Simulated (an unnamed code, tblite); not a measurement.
# The cluster Mg3N2: spin states and exact exchange, part 2 of 4

Aim: set other spin states of the cluster Mg3N2 against its singlet, on many levels of theory.

unnamed code, Gaussian basis; as each input shows. Earlier steps stand in the parts before.

### Step 18. Relaxing the quintet

in.yaml

```yaml
crystal:
  periodic: [false, false, false]
  atoms:
    - {symbol: Mg, position_ang: [0.196104, 0.169365, 1.717232]}
    - {symbol: Mg, position_ang: [1.390995, 0.024383, -1.039331]}
    - {symbol: Mg, position_ang: [-1.587022, -0.193735, -0.678020]}
    - {symbol: N, position_ang: [0.087834, -1.045551, 0.093140]}
    - {symbol: N, position_ang: [-0.087911, 1.045538, -0.093021]}
basis:
  gaussian: {orbitals: def2-SVP}
magnetization: {spin_polarized: true, initial_magnetization: 4}
hamiltonian: {xc: pbe, dispersion: d4}
scf: {omitted_lower_state_checks: [starts]}
output: {orbitals: {seedname: orbitals}}
relax: {f_tol: 0.02, max_steps: 100}
```

Launch:

```bash
dft run in.yaml --threads 4 --pin off --events-out ev --progress --plain --max-ram 3916MiB
```

The log of the run:

```text
Functional definition: PBE
  name "PBE"
  cite "Perdew, Burke & Ernzerhof, Phys. Rev. Lett. 77, 3865 (1996) doi:10.1103/PhysRevLett.77.3865"
  parent pbe
  parameter kappa = 0.804
  parameter beta = 0.06672455060314922
  exchange = pbe_x(kappa = kappa, mu = beta*pi^2/3)
  correlation = pbe_c(beta = beta)
these checks for a lower state are left out or cut short: starts
881 factors; their error is unknown
mean field evaluation 1: about -19267.9954 eV, gradient 5.8e1 eV
mean field evaluation 2: about -19005.2313 eV, gradient 1.4e2 eV
mean field evaluation 4: about -19274.7961 eV, gradient 3.4e1 eV
mean field evaluation 8: about -19287.1224 eV, gradient 5.7e0 eV
mean field evaluation 16: about -19287.3457 eV, gradient 6.7e-1 eV
mean field evaluation 32: about -19287.3321 eV, gradient 8.5e-4 eV
mean field -19287.33211977 eV, -708.7963819782 hartree, gradient 3.6e-10 eV, S^2 6.007667; 0 other end points of the search recorded, 0 dependent functions left out
the calculation of the forces begins
reference -19287.33216386 eV, -708.7963835986 hartree; 27, 23 occupied and 55, 59 virtual orbitals, 881 factors
relax step   1: F+E_penalty+E_count = -19287.48749589 eV  Δ(F+E_penalty+E_count) = +0.000e0 eV  max|allowed force component| = 1.531e0 eV/Å  Δτ_max = 0.0000 Å  (218 SCF iters, accepted)
these checks for a lower state are left out or cut short: starts, cluster_reference, orbital_swaps, neighbouring_geometries, increment
881 factors; their error is unknown
mean field evaluation 64: about -19287.9989 eV, gradient 8.6e-6 eV
mean field -19287.99890648 eV, -708.8208859380 hartree, gradient 6.4e-6 eV, S^2 6.004150; 0 other end points of the search recorded, 0 dependent functions left out
the calculation of the forces begins
reference -19287.99895099 eV, -708.8208875736 hartree; 27, 23 occupied and 55, 59 virtual orbitals, 881 factors
relax step   2: F+E_penalty+E_count = -19288.14963197 eV  Δ(F+E_penalty+E_count) = -6.621e-1 eV  max|allowed force component| = 2.047e0 eV/Å  Δτ_max = 0.1153 Å  (56 SCF iters, accepted)
these checks for a lower state are left out or cut short: starts, cluster_reference, orbital_swaps, neighbouring_geometries, increment
881 factors; their error is unknown
mean field -19288.55880022 eV, -708.8414616533 hartree, gradient 2.2e-6 eV, S^2 6.004182; 0 other end points of the search recorded, 0 dependent functions left out
the calculation of the forces begins
reference -19288.55884454 eV, -708.8414632820 hartree; 27, 23 occupied and 55, 59 virtual orbitals, 881 factors
relax step   3: F+E_penalty+E_count = -19288.70558941 eV  Δ(F+E_penalty+E_count) = -5.560e-1 eV  max|allowed force component| = 1.861e0 eV/Å  Δτ_max = 0.1075 Å  (46 SCF iters, accepted)
these checks for a lower state are left out or cut short: starts, cluster_reference, orbital_swaps, neighbouring_geometries, increment
881 factors; their error is unknown
mean field -19288.80643820 eV, -708.8505621813 hartree, gradient 1.3e-5 eV, S^2 6.018795; 0 other end points of the search recorded, 0 dependent functions left out
the calculation of the forces begins
reference -19288.80647994 eV, -708.8505637152 hartree; 27, 23 occupied and 55, 59 virtual orbitals, 881 factors
relax step   4: F+E_penalty+E_count = -19288.94855376 eV  Δ(F+E_penalty+E_count) = -2.430e-1 eV  max|allowed force component| = 1.258e0 eV/Å  Δτ_max = 0.1991 Å  (66 SCF iters, accepted)
these checks for a lower state are left out or cut short: starts, cluster_reference, orbital_swaps, neighbouring_geometries, increment
881 factors; their error is unknown
mean field evaluation 96: about -19288.9518 eV, gradient 3.3e0 eV
mean field -19288.91863302 eV, -708.8546852649 hartree, gradient 5.4e-6 eV, S^2 6.021255; 0 other end points of the search recorded, 0 dependent functions left out
the calculation of the forces begins
reference -19288.91867523 eV, -708.8546868159 hartree; 27, 23 occupied and 55, 59 virtual orbitals, 881 factors
relax step   5: F+E_penalty+E_count = -19289.05982732 eV  Δ(F+E_penalty+E_count) = -1.113e-1 eV  max|allowed force component| = 5.326e-1 eV/Å  Δτ_max = 0.0559 Å  (49 SCF iters, accepted)
these checks for a lower state are left out or cut short: starts, cluster_reference, orbital_swaps, neighbouring_geometries, increment
881 factors; their error is unknown
mean field -19289.19183879 eV, -708.8647253916 hartree, gradient 2.3e-5 eV, S^2 6.028186; 0 other end points of the search recorded, 0 dependent functions left out
the calculation of the forces begins
reference -19289.19188178 eV, -708.8647269715 hartree; 27, 23 occupied and 55, 59 virtual orbitals, 881 factors
relax step   6: F+E_penalty+E_count = -19289.33133781 eV  Δ(F+E_penalty+E_count) = -2.715e-1 eV  max|allowed force component| = 9.359e-2 eV/Å  Δτ_max = 0.1947 Å  (45 SCF iters, accepted)
these checks for a lower state are left out or cut short: starts, cluster_reference, orbital_swaps, neighbouring_geometries, increment
881 factors; their error is unknown
mean field -19289.19919006 eV, -708.8649955459 hartree, gradient 1.9e-5 eV, S^2 6.033960; 0 other end points of the search recorded, 0 dependent functions left out
the calculation of the forces begins
reference -19289.19923497 eV, -708.8649971962 hartree; 27, 23 occupied and 55, 59 virtual orbitals, 881 factors
relax step   7: F+E_penalty+E_count = -19289.33813670 eV  Δ(F+E_penalty+E_count) = -6.799e-3 eV  max|allowed force component| = 3.172e-1 eV/Å  Δτ_max = 0.1969 Å  (41 SCF iters, accepted)
these checks for a lower state are left out or cut short: starts, cluster_reference, orbital_swaps, neighbouring_geometries, increment
881 factors; their error is unknown
mean field evaluation 128: about -19289.2632 eV, gradient 2.5e0 eV
mean field -19289.21276716 eV, -708.8654944950 hartree, gradient 2.0e-5 eV, S^2 6.034814; 0 other end points of the search recorded, 0 dependent functions left out
the calculation of the forces begins
reference -19289.21281138 eV, -708.8654961201 hartree; 27, 23 occupied and 55, 59 virtual orbitals, 881 factors
relax step   8: F+E_penalty+E_count = -19289.35152404 eV  Δ(F+E_penalty+E_count) = -1.339e-2 eV  max|allowed force component| = 3.336e-1 eV/Å  Δτ_max = 0.0777 Å  (37 SCF iters, accepted)
these checks for a lower state are left out or cut short: starts, cluster_reference, orbital_swaps, neighbouring_geometries, increment
881 factors; their error is unknown
mean field -19289.21581856 eV, -708.8656066320 hartree, gradient 2.5e-5 eV, S^2 6.035774; 0 other end points of the search recorded, 0 dependent functions left out
the calculation of the forces begins
reference -19289.21586317 eV, -708.8656082715 hartree; 27, 23 occupied and 55, 59 virtual orbitals, 881 factors
relax step   9: F+E_penalty+E_count = -19289.35407146 eV  Δ(F+E_penalty+E_count) = -2.547e-3 eV  max|allowed force component| = 3.441e-1 eV/Å  Δτ_max = 0.0309 Å  (37 SCF iters, accepted)
these checks for a lower state are left out or cut short: starts, cluster_reference, orbital_swaps, neighbouring_geometries, increment
881 factors; their error is unknown
mean field -19289.21623617 eV, -708.8656219789 hartree, gradient 1.6e-5 eV, S^2 6.035165; 0 other end points of the search recorded, 0 dependent functions left out
the calculation of the forces begins
reference -19289.21628052 eV, -708.8656236086 hartree; 27, 23 occupied and 55, 59 virtual orbitals, 881 factors
relax step  10: F+E_penalty+E_count = -19289.35449782 eV  Δ(F+E_penalty+E_count) = -4.264e-4 eV  max|allowed force component| = 2.199e-1 eV/Å  Δτ_max = 0.0355 Å  (38 SCF iters, accepted)
these checks for a lower state are left out or cut short: starts, cluster_reference, orbital_swaps, neighbouring_geometries, increment
881 factors; their error is unknown
mean field -19289.21790237 eV, -708.8656832106 hartree, gradient 2.1e-5 eV, S^2 6.035665; 0 other end points of the search recorded, 0 dependent functions left out
the calculation of the forces begins
reference -19289.21794693 eV, -708.8656848483 hartree; 27, 23 occupied and 55, 59 virtual orbitals, 881 factors
relax step  11: F+E_penalty+E_count = -19289.35611197 eV  Δ(F+E_penalty+E_count) = -1.614e-3 eV  max|allowed force component| = 1.453e-2 eV/Å  Δτ_max = 0.0257 Å  (38 SCF iters, accepted)
these checks for a lower state are left out or cut short: starts, cluster_reference, orbital_swaps, neighbouring_geometries, increment
881 factors; their error is unknown
mean field evaluation 160: about -19289.2179 eV, gradient 2.6e-5 eV
mean field -19289.21791202 eV, -708.8656835652 hartree, gradient 2.6e-5 eV, S^2 6.035576; 0 other end points of the search recorded, 0 dependent functions left out
the calculation of the forces begins
reference -19289.21795656 eV, -708.8656852021 hartree; 27, 23 occupied and 55, 59 virtual orbitals, 881 factors
relax step  12: F+E_penalty+E_count = -19289.35616065 eV  Δ(F+E_penalty+E_count) = -4.868e-5 eV  max|allowed force component| = 8.882e-3 eV/Å  Δτ_max = 0.0023 Å  (30 SCF iters, accepted)
these checks for a lower state are left out or cut short: starts, cluster_reference, orbital_swaps, neighbouring_geometries, increment
881 factors; their error is unknown
mean field -19289.21796528 eV, -708.8656855226 hartree, gradient 8.0e-6 eV, S^2 6.035525; 0 other end points of the search recorded, 0 dependent functions left out
the calculation of the forces begins
reference -19289.21800982 eV, -708.8656871595 hartree; 27, 23 occupied and 55, 59 virtual orbitals, 881 factors
relax step  13: F+E_penalty+E_count = -19289.35624625 eV  Δ(F+E_penalty+E_count) = -8.561e-5 eV  max|allowed force component| = 1.455e-2 eV/Å  Δτ_max = 0.0051 Å  (36 SCF iters, accepted)
these checks for a lower state are left out or cut short: starts, cluster_reference, orbital_swaps, neighbouring_geometries, increment
881 factors; their error is unknown
mean field -19289.20780110 eV, -708.8653119957 hartree, gradient 8.6e-6 eV, S^2 6.033522; 0 other end points of the search recorded, 0 dependent functions left out
the calculation of the forces begins
reference -19289.20784590 eV, -708.8653136422 hartree; 27, 23 occupied and 55, 59 virtual orbitals, 881 factors
relax step  14: F+E_penalty+E_count = -19289.34752094 eV  Δ(F+E_penalty+E_count) = +8.725e-3 eV  max|allowed force component| = 7.317e-1 eV/Å  Δτ_max = 0.1462 Å  (42 SCF iters, rejected (line search))
these checks for a lower state are left out or cut short: starts, cluster_reference, orbital_swaps, neighbouring_geometries, increment
881 factors; their error is unknown
mean field -19289.21852781 eV, -708.8657061951 hartree, gradient 2.2e-5 eV, S^2 6.034809; 0 other end points of the search recorded, 0 dependent functions left out
the calculation of the forces begins
reference -19289.21857243 eV, -708.8657078350 hartree; 27, 23 occupied and 55, 59 virtual orbitals, 881 factors
relax step  15: F+E_penalty+E_count = -19289.35728283 eV  Δ(F+E_penalty+E_count) = -1.037e-3 eV  max|allowed force component| = 2.161e-1 eV/Å  Δτ_max = 0.0713 Å  (35 SCF iters, accepted)
these checks for a lower state are left out or cut short: starts, cluster_reference, orbital_swaps, neighbouring_geometries, increment
881 factors; their error is unknown
mean field -19289.23853178 eV, -708.8664413276 hartree, gradient 2.1e-5 eV, S^2 6.033316; 0 other end points of the search recorded, 0 dependent functions left out
the calculation of the forces begins
reference -19289.23857690 eV, -708.8664429855 hartree; 27, 23 occupied and 55, 59 virtual orbitals, 881 factors
relax step  16: F+E_penalty+E_count = -19289.37715784 eV  Δ(F+E_penalty+E_count) = -1.988e-2 eV  max|allowed force component| = 6.502e-1 eV/Å  Δτ_max = 0.1000 Å  (42 SCF iters, accepted)
these checks for a lower state are left out or cut short: starts, cluster_reference, orbital_swaps, neighbouring_geometries, increment
881 factors; their error is unknown
mean field evaluation 192: about -19288.6237 eV, gradient 9.1e0 eV
mean field -19289.29765153 eV, -708.8686139384 hartree, gradient 2.1e-5 eV, S^2 6.029567; 0 other end points of the search recorded, 0 dependent functions left out
the calculation of the forces begins
reference -19289.29769746 eV, -708.8686156260 hartree; 27, 23 occupied and 55, 59 virtual orbitals, 881 factors
relax step  17: F+E_penalty+E_count = -19289.43588090 eV  Δ(F+E_penalty+E_count) = -5.872e-2 eV  max|allowed force component| = 1.172e0 eV/Å  Δτ_max = 0.1500 Å  (41 SCF iters, accepted)
these checks for a lower state are left out or cut short: starts, cluster_reference, orbital_swaps, neighbouring_geometries, increment
881 factors; their error is unknown
mean field -19289.29888718 eV, -708.8686593473 hartree, gradient 2.7e-5 eV, S^2 6.027440; 0 other end points of the search recorded, 0 dependent functions left out
the calculation of the forces begins
reference -19289.29893367 eV, -708.8686610561 hartree; 27, 23 occupied and 55, 59 virtual orbitals, 881 factors
relax step  18: F+E_penalty+E_count = -19289.43681082 eV  Δ(F+E_penalty+E_count) = -9.299e-4 eV  max|allowed force component| = 1.936e0 eV/Å  Δτ_max = 0.1941 Å  (42 SCF iters, accepted)
these checks for a lower state are left out or cut short: starts, cluster_reference, orbital_swaps, neighbouring_geometries, increment
881 factors; their error is unknown
mean field -19289.44351643 eV, -708.8739743745 hartree, gradient 2.3e-5 eV, S^2 6.029784; 0 other end points of the search recorded, 0 dependent functions left out
the calculation of the forces begins
reference -19289.44356317 eV, -708.8739760921 hartree; 27, 23 occupied and 55, 59 virtual orbitals, 881 factors
relax step  19: F+E_penalty+E_count = -19289.58042399 eV  Δ(F+E_penalty+E_count) = -1.436e-1 eV  max|allowed force component| = 1.097e0 eV/Å  Δτ_max = 0.1584 Å  (41 SCF iters, accepted)
these checks for a lower state are left out or cut short: starts, cluster_reference, orbital_swaps, neighbouring_geometries, increment
881 factors; their error is unknown
mean field -19289.53485234 eV, -708.8773309073 hartree, gradient 2.2e-5 eV, S^2 6.032498; 0 other end points of the search recorded, 0 dependent functions left out
the calculation of the forces begins
reference -19289.53489891 eV, -708.8773326185 hartree; 27, 23 occupied and 55, 59 virtual orbitals, 881 factors
relax step  20: F+E_penalty+E_count = -19289.67186434 eV  Δ(F+E_penalty+E_count) = -9.144e-2 eV  max|allowed force component| = 2.141e-1 eV/Å  Δτ_max = 0.2000 Å  (40 SCF iters, accepted)
these checks for a lower state are left out or cut short: starts, cluster_reference, orbital_swaps, neighbouring_geometries, increment
881 factors; their error is unknown
mean field evaluation 224: about -19289.2960 eV, gradient 7.0e0 eV
mean field -19289.54981580 eV, -708.8778808041 hartree, gradient 2.4e-5 eV, S^2 6.032786; 0 other end points of the search recorded, 0 dependent functions left out
the calculation of the forces begins
reference -19289.54986250 eV, -708.8778825203 hartree; 27, 23 occupied and 55, 59 virtual orbitals, 881 factors
relax step  21: F+E_penalty+E_count = -19289.68711273 eV  Δ(F+E_penalty+E_count) = -1.525e-2 eV  max|allowed force component| = 4.282e-1 eV/Å  Δτ_max = 0.1993 Å  (42 SCF iters, accepted)
these checks for a lower state are left out or cut short: starts, cluster_reference, orbital_swaps, neighbouring_geometries, increment
881 factors; their error is unknown
mean field -19289.55484302 eV, -708.8780655511 hartree, gradient 7.1e-6 eV, S^2 6.032524; 0 other end points of the search recorded, 0 dependent functions left out
the calculation of the forces begins
reference -19289.55488970 eV, -708.8780672665 hartree; 27, 23 occupied and 55, 59 virtual orbitals, 881 factors
relax step  22: F+E_penalty+E_count = -19289.69194465 eV  Δ(F+E_penalty+E_count) = -4.832e-3 eV  max|allowed force component| = 1.732e-1 eV/Å  Δτ_max = 0.0544 Å  (37 SCF iters, accepted)
these checks for a lower state are left out or cut short: starts, cluster_reference, orbital_swaps, neighbouring_geometries, increment
881 factors; their error is unknown
mean field -19289.55569375 eV, -708.8780968150 hartree, gradient 3.0e-5 eV, S^2 6.032212; 0 other end points of the search recorded, 0 dependent functions left out
the calculation of the forces begins
reference -19289.55574037 eV, -708.8780985280 hartree; 27, 23 occupied and 55, 59 virtual orbitals, 881 factors
relax step  23: F+E_penalty+E_count = -19289.69264827 eV  Δ(F+E_penalty+E_count) = -7.036e-4 eV  max|allowed force component| = 7.063e-2 eV/Å  Δτ_max = 0.0769 Å  (35 SCF iters, accepted)
these checks for a lower state are left out or cut short: starts, cluster_reference, orbital_swaps, neighbouring_geometries, increment
881 factors; their error is unknown
mean field -19289.55795450 eV, -708.8781798959 hartree, gradient 1.6e-5 eV, S^2 6.032119; 0 other end points of the search recorded, 0 dependent functions left out
the calculation of the forces begins
reference -19289.55800119 eV, -708.8781816115 hartree; 27, 23 occupied and 55, 59 virtual orbitals, 881 factors
relax step  24: F+E_penalty+E_count = -19289.69506529 eV  Δ(F+E_penalty+E_count) = -2.417e-3 eV  max|allowed force component| = 6.484e-2 eV/Å  Δτ_max = 0.0852 Å  (37 SCF iters, accepted)
these checks for a lower state are left out or cut short: starts, cluster_reference, orbital_swaps, neighbouring_geometries, increment
881 factors; their error is unknown
mean field evaluation 256: about -19289.5587 eV, gradient 1.0e-4 eV
mean field -19289.55870239 eV, -708.8782073803 hartree, gradient 2.5e-5 eV, S^2 6.031851; 0 other end points of the search recorded, 0 dependent functions left out
the calculation of the forces begins
reference -19289.55874908 eV, -708.8782090962 hartree; 27, 23 occupied and 55, 59 virtual orbitals, 881 factors
relax step  25: F+E_penalty+E_count = -19289.69577135 eV  Δ(F+E_penalty+E_count) = -7.061e-4 eV  max|allowed force component| = 3.293e-2 eV/Å  Δτ_max = 0.0276 Å  (37 SCF iters, accepted)
these checks for a lower state are left out or cut short: starts, cluster_reference, orbital_swaps, neighbouring_geometries, increment
881 factors; their error is unknown
mean field -19289.55887285 eV, -708.8782136446 hartree, gradient 2.2e-5 eV, S^2 6.031778; 0 other end points of the search recorded, 0 dependent functions left out
the calculation of the forces begins
reference -19289.55891957 eV, -708.8782153614 hartree; 27, 23 occupied and 55, 59 virtual orbitals, 881 factors
relax step  26: F+E_penalty+E_count = -19289.69586630 eV  Δ(F+E_penalty+E_count) = -9.495e-5 eV  max|allowed force component| = 2.087e-2 eV/Å  Δτ_max = 0.0172 Å  (36 SCF iters, accepted)
these checks for a lower state are left out or cut short: starts, cluster_reference, orbital_swaps, neighbouring_geometries, increment
881 factors; their error is unknown
mean field -19289.55892713 eV, -708.8782156392 hartree, gradient 2.0e-5 eV, S^2 6.031774; 0 other end points of the search recorded, 0 dependent functions left out
the calculation of the forces begins
reference -19289.55897385 eV, -708.8782173563 hartree; 27, 23 occupied and 55, 59 virtual orbitals, 881 factors
relax step  27: F+E_penalty+E_count = -19289.69590287 eV  Δ(F+E_penalty+E_count) = -3.658e-5 eV  max|allowed force component| = 2.446e-2 eV/Å  Δτ_max = 0.0212 Å  (35 SCF iters, accepted)
these checks for a lower state are left out or cut short: starts, cluster_reference, orbital_swaps, neighbouring_geometries, increment
881 factors; their error is unknown
mean field -19289.55895031 eV, -708.8782164912 hartree, gradient 1.5e-5 eV, S^2 6.031749; 0 other end points of the search recorded, 0 dependent functions left out
the calculation of the forces begins
reference -19289.55899702 eV, -708.8782182078 hartree; 27, 23 occupied and 55, 59 virtual orbitals, 881 factors
relax step  28: F+E_penalty+E_count = -19289.69594890 eV  Δ(F+E_penalty+E_count) = -4.603e-5 eV  max|allowed force component| = 8.373e-3 eV/Å  Δτ_max = 0.0072 Å  (38 SCF iters, accepted)
these checks for a lower state are left out or cut short: starts
881 factors; their error is unknown
mean field -19289.55895031 eV, -708.8782164912 hartree, gradient 1.8e-5 eV, S^2 6.031749; 0 other end points of the search recorded, 0 dependent functions left out
the calculation of the forces begins
reference -19289.55899702 eV, -708.8782182077 hartree; 27, 23 occupied and 55, 59 virtual orbitals, 881 factors
Total energy: -19289.69599561 eV, -708.8832528132 hartree
Atom 0 at    -0.350332     0.109781     1.939115 Å, force    -0.002188     0.001048     0.005822 eV/Å
Atom 1 at     1.749730     0.321961    -1.442590 Å, force    -0.000208    -0.000242    -0.000275 eV/Å
Atom 2 at    -2.171324     0.366355    -0.349142 Å, force    -0.004275     0.001321    -0.000081 eV/Å
Atom 3 at     0.907168    -0.626145     0.232039 Å, force     0.008373    -0.003312     0.001674 eV/Å
Atom 4 at    -0.135243    -0.171952    -0.379422 Å, force    -0.001703     0.001185    -0.007139 eV/Å
Dipole moment:     0.437626     0.084667    -0.244745 e Å
Checks for a lower state left out: starts
```

Run time: 89 s. Hardware: 4 threads of Arm Neoverse N1, shared host.

The steps of the relaxation: (the energy doesn't fall at every step)

```csv
step,energy from step 1 (eV),largest force component (eV/Å)
1,0.0000,1.5308
2,-0.6621,2.0469
3,-1.2181,1.8615
4,-1.4611,1.2579
5,-1.5723,0.5326
6,-1.8438,0.0936
7,-1.8506,0.3172
8,-1.8640,0.3336
9,-1.8666,0.3441
10,-1.8670,0.2199
11,-1.8686,0.0145
12,-1.8687,0.0089
13,-1.8687,0.0145
14,-1.8600,0.7317
15,-1.8698,0.2161
16,-1.8897,0.6502
17,-1.9484,1.1718
18,-1.9493,1.9362
19,-2.0929,1.0965
20,-2.1844,0.2141
21,-2.1996,0.4282
22,-2.2044,0.1732
23,-2.2052,0.0706
24,-2.2076,0.0648
25,-2.2083,0.0329
26,-2.2084,0.0209
27,-2.2084,0.0245
28,-2.2085,0.0084
```

The force was under the threshold of 0.02 eV/Å already at step 11, but the program went on to step 28.

Close pairs (by a distance rule), those that changed most:

```csv
bond,before (Å),after (Å),change (Å)
Mg3–N4,2.031,3.286,+1.255
N4–N5,2.107,1.291,-0.816
Mg1–N5,2.031,2.345,+0.314
Mg1–N4,2.031,2.244,+0.213
Mg2–N5,2.031,2.220,+0.189
Mg3–N5,2.031,2.106,+0.075
Mg2–N4,2.031,2.101,+0.070
```

Contacts that opened: Mg3–N4 2.03 to 3.29 Å.

(Continued in part 3 of 4.)
